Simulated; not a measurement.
**Lu2MgH6 (P-3m1): the equilibrium volume**

At what volume is Lu2MgH6 (P-3m1) free of pressure?

Method: DFT PBEsol, scalar-relativistic, plane waves, PAW.

2 further runs of the same task are left out: 2 set aside as unsound or not needed. Runs told in other sessions of the task aren't counted.

## (1) The structure to begin with

It takes space group P-3m1 (No. 164, trigonal). Conventional cell: a = 5.194 Å, b = 5.194 Å, c = 3.918 Å, α = 90.00°, β = 90.00°, γ = 120.00°. Around Lu (site symmetry 3m) lie 12 H at 2.38 to 2.60 Å. Mg (site symmetry -3m) is surrounded by 6 H at 1.90 Å. H (site symmetry m) has 1 Mg at 1.90 Å and 4 Lu at 2.38 to 2.60 Å in its first shell of neighbours.

Coordinates:

```cif
data_structure
_symmetry_space_group_name_H-M 'P 1'
_symmetry_Int_Tables_number 1
_cell_length_a 5.1936
_cell_length_b 5.1936
_cell_length_c 3.9185
_cell_angle_alpha 90.000
_cell_angle_beta 90.000
_cell_angle_gamma 120.000
_cell_volume 91.53
loop_
_atom_site_label
_atom_site_type_symbol
_atom_site_fract_x
_atom_site_fract_y
_atom_site_fract_z
_atom_site_occupancy
Lu1 Lu 0.33333 0.66667 0.25963 1
Lu2 Lu 0.66667 0.33333 0.74037 1
Mg1 Mg 0.00000 0.00000 0.00000 1
H1 H 0.81661 0.18339 0.24084 1
H2 H 0.81661 0.63322 0.24084 1
H3 H 0.36678 0.18339 0.24084 1
H4 H 0.18339 0.81661 0.75916 1
H5 H 0.63322 0.81661 0.75916 1
H6 H 0.18339 0.36678 0.75916 1
```

## (2) The first run (PBEsol, 6×6×6 mesh)

File input.yaml:

```yaml
crystal:
  lattice:
    - [5.1935720532, 2.7e-09, 0.0]
    - [-2.596786029, 4.4977653331, 0.0]
    - [0.0, 0.0, 3.918477137]
  atoms:
    - { symbol: Lu, position: [0.3333333333, 0.6666666667, 0.259625082] }
    - { symbol: Lu, position: [0.6666666667, 0.3333333333, 0.740374918] }
    - { symbol: Mg, position: [0.0, 0.0, 0.0] }
    - { symbol: H, position: [0.8166122312, 0.1833877688, 0.2408390161] }
    - { symbol: H, position: [0.8166122312, 0.6332244624, 0.2408390161] }
    - { symbol: H, position: [0.3667755376, 0.1833877688, 0.2408390161] }
    - { symbol: H, position: [0.1833877688, 0.8166122312, 0.7591609839] }
    - { symbol: H, position: [0.6332244624, 0.8166122312, 0.7591609839] }
    - { symbol: H, position: [0.1833877688, 0.3667755376, 0.7591609839] }
basis:
  ecutwfc: 420
kpoints:
  mp_grid: { grid: [6, 6, 6] }
hamiltonian:
  xc: pbesol
scf:
  occupations: { method: gaussian, width: 0.1 }
output:
  forces: true
  stress: true
  eigenvalues: true
```

Started as:

```console
$ dft run input.yaml --threads 8 --pin off --max-ram 14336MiB --backend cpu --events-out ev --progress --plain --runs-dir out
```

Standard output (excerpt; [...] marks lines left out):

```text
Warning: RAYON_NUM_THREADS=8 ignored (pool sized by the plan → 8); use --threads N
[...]
Pseudopotentials: kind: paw
Pseudopotential: Lu, paw, valence charge 25, recommended cutoff 420 eV (normal), Lu.paw
Pseudopotential: Mg, paw, valence charge 10, recommended cutoff 420 eV (normal), Mg.paw
Pseudopotential: H, paw, valence charge 1, recommended cutoff 420 eV (normal), H.paw
Functional definition: PBEsol
[...]
Crystal: 9 atoms, lattice volume = 91.534 Å³
Basis set: ecut = 420 eV, 1783 PW (Γ), exchange–correlation on 72×72×54 points (8 copies of the dense FFT grid, shifted against one another)
Bands: 42, of which v1, the nominal top of the filled ones, is band 33 counted from 1 (32 counted from 0)
[...]
Entropy (-TS):   -0.021498 eV (-2.389 meV/atom)
Fermi energy:    11.749614 eV
[...]
--- Forces (eV/Å), atoms counted from 1 ---
  atom   1  Lu    -0.00000000     0.00000000     0.00362646
  atom   2  Lu    -0.00000000    -0.00000000    -0.00362646
  atom   3  Mg     0.00000000    -0.00000000     0.00000000
  atom   4  H     -0.35590462     0.20548163     0.17094388
  atom   5  H      0.00000000    -0.41096325     0.17094388
  atom   6  H      0.35590462     0.20548163     0.17094388
  atom   7  H      0.35590462    -0.20548163    -0.17094388
  atom   8  H     -0.35590462    -0.20548163    -0.17094388
[...]
--- Stress (GPa, compression-positive) ---
       -3.124031       0.000000       0.000000
        0.000000      -3.124031       0.000000
        0.000000       0.000000     -12.609449
  P = ⅓ Tr σ = -6.2858 GPa (-62.858 kbar)
--- Band table (eV; the first three rows and the last of 34) ---
[...]
```

Run time: 1.6 s. Hardware: 8 threads of Arm Neoverse V1, shared host; peak memory 0.53 GiB.

This gives: volume 10.170 Å³/atom, pressure -6.29 GPa, metallic.

(Continued in part 2 of 3.)
